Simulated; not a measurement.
# WN2 (singlet): inputs that go wrong at a displaced geometry (v2)

2 inputs are run for WN2 (singlet) as typed; the log has to tell whether the result can be used and what must change.

Method: the settings change from run to run; program: unnamed code, Gaussian basis.

10 further runs of the same task are left out: 3 that didn't finish, 7 set aside as unsound or not needed. Runs told in other sessions of the task aren't counted.

### 1 What is computed

The geometry is a PBE0/def2-TZVP stationary point (not a proven minimum) with its atoms shifted at random (size 0.100 Å). No spin-orbit coupling is included. Elements past krypton take def2 core potentials.

3 atoms, charge 0, spin multiplicity 1.

Atoms are counted from 1 here; the program's logs count them from 0.

Bond lengths: W1–N2 1.682 Å, W1–N3 1.708 Å. Angles: N2–W1–N3 102.4°.

### 2 Attempt 1

Input file in.yaml:

```yaml
crystal:
  periodic: [false, false, false]
  atoms:
    - {symbol: W, position_ang: [0.016736, -0.139244, -0.008364]}
    - {symbol: N, position_ang: [-0.148139, 0.967608, -1.263818]}
    - {symbol: N, position_ang: [-0.071518, 0.859984, 1.373600]}
basis:
  gaussian: {orbitals: def2-SVPD, fitting: {mean_field: def2-universal-jkfit}}
correlation: {active_space: {ras: {orbitals: [8, 0, 61], electrons: 13, max_holes: 2, max_particles: 2}, fixed_orbitals: true}}
```

On the command line:

```sh
dft run in.yaml --threads 1 --pin off --events-out ev --progress --plain --max-ram 2393MiB
```

Log:

```text
Functional definition: HF
  name "HF"
  cite "Fock, Z. Phys. 61, 126 (1930) doi:10.1007/BF01340294"
  parent pbe
  exchange = exact_x
  correlation = 0
381 factors; integrals over basis functions are off by at most 1.4e-1 eV
mean field evaluation 1: about -4743.2265 eV, gradient 8.7e1 eV
mean field evaluation 2: about -4644.5261 eV, gradient 2.2e2 eV
mean field evaluation 4: about -4761.0317 eV, gradient 4.0e0 eV
mean field evaluation 8: about -4761.1743 eV, gradient 1.8e-1 eV
mean field evaluation 16: about -4761.1719 eV, gradient 7.6e-1 eV
mean field evaluation 32: about -4761.1750 eV, gradient 1.1e-5 eV
mean field evaluation 64: about -4755.8730 eV, gradient 1.0e1 eV
mean field evaluation 96: about -4761.1704 eV, gradient 5.8e-1 eV
mean field -4761.17504623 eV, -174.9699557084 hartree, gradient 2.2e-6 eV, S^2 0.000000; 4 other end points of the search recorded, 0 dependent functions left out
reference -4761.17504623 eV, -174.9699557084 hartree; 14, 14 occupied and 61, 61 virtual orbitals, 381 factors
Error: 13 electrons in 69 orbitals form no window around the highest filled level of the reference
```

It took 1.4 s on 1 thread of Intel Xeon 6975P-C, shared host.

Diagnosis: The run stopped with an error. The electron count of the restricted space is wrong. Cure: count the correlated electrons again.

### 3 Attempt 2

Input file in.yaml:

```yaml
crystal:
  periodic: [false, false, false]
  atoms:
    - {symbol: W, position_ang: [0.016736, -0.139244, -0.008364]}
    - {symbol: N, position_ang: [-0.148139, 0.967608, -1.263818]}
    - {symbol: N, position_ang: [-0.071518, 0.859984, 1.373600]}
basis:
  gaussian: {orbitals: def2-SVP}
correlation: {active_space: {ras: {orbitals: [14, 0, 46], electrons: 29, max_holes: 2, max_particles: 2}, fixed_orbitals: true}}
accuracy: high
output: {forces: true}
```

The command is unchanged.

Log:

```text
Functional definition: HF
  name "HF"
  cite "Fock, Z. Phys. 61, 126 (1930) doi:10.1007/BF01340294"
  parent pbe
  exchange = exact_x
  correlation = 0
1312 factors; integrals over basis functions are off by at most 3.3e-9 eV
mean field evaluation 1: about -4742.9191 eV, gradient 8.7e1 eV
mean field evaluation 2: about -4742.9298 eV, gradient 8.7e1 eV
mean field evaluation 4: about -4760.1811 eV, gradient 1.3e1 eV
mean field evaluation 8: about -4760.9159 eV, gradient 5.8e-1 eV
mean field evaluation 16: about -4760.9201 eV, gradient 1.6e-8 eV
mean field evaluation 32: about -4757.3494 eV, gradient 1.4e-4 eV
mean field evaluation 64: about -4756.7335 eV, gradient 1.1e1 eV
mean field evaluation 96: about -4749.0574 eV, gradient 1.5e1 eV
mean field -4760.92007507 eV, -174.9605856913 hartree, gradient 1.6e-8 eV, S^2 0.000000; 4 other end points of the search recorded, 0 dependent functions left out
reference -4760.92007507 eV, -174.9605856913 hartree; 14, 14 occupied and 46, 46 virtual orbitals, 1312 factors
Error: 29 electrons in 60 orbitals form no window around the highest filled level of the reference
```

Run time: 1.6 s. Hardware: 1 thread of Intel Xeon 6975P-C, shared host.

What is wrong: The run stopped with an error. The electron count of the restricted space is wrong. To mend it, count the correlated electrons again.

### 4 How the runs ended

```tsv
attempt	level	ended	cause	time
1	CISD/def2-SVPD	stopped by an error	the electron count of the restricted space is wrong	1.4 s
2	CISD/def2-SVP	stopped by an error	the electron count of the restricted space is wrong	1.6 s
```

2 stopped by an error.
